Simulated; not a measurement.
## InAg: the effect of functional

InAg:

```
CELL_PARAMETERS angstrom
3.41796 0.00000 0.00000
0.00000 3.41796 0.00000
0.00000 0.00000 3.41796
ATOMIC_POSITIONS crystal
In 0.50000 0.50000 0.50000
Ag 0.00000 0.00000 0.00000
```

The cell comes from a database or a generator and needn't be the stable form of this composition.

The cell isn't the ideal one: volume scaled by 0.96.

Alike in all runs:

```yaml
Program: an electronic-structure code
Task: single point
Potentials_or_basis: all-electron LAPW, scalar-relativistic
Cutoff: 227 eV (chosen from the basis error)
Basis_error_allowed: 0.001 eV/atom
k_mesh: 8 × 8 × 8
Occupations: fermi-dirac, width 0.05 eV
Spin: no spin polarisation
```

```tsv
functional	pressure (GPa)
LDA	-2.9
PBEsol	0.2
r2SCAN	?
```

Question: What does the run with functional r2SCAN give?

Answer: Pressure 2.5 GPa.

Wall time of the runs with 2 atoms in the input: PBEsol single point, 8.9 s; LDA single point, 9.7 s; r2SCAN single point, 12 s. They ran on one thread of Intel Xeon at 2.7 GHz. This isn't a like-for-like benchmark. The hosts were shared, and the program was a development build.
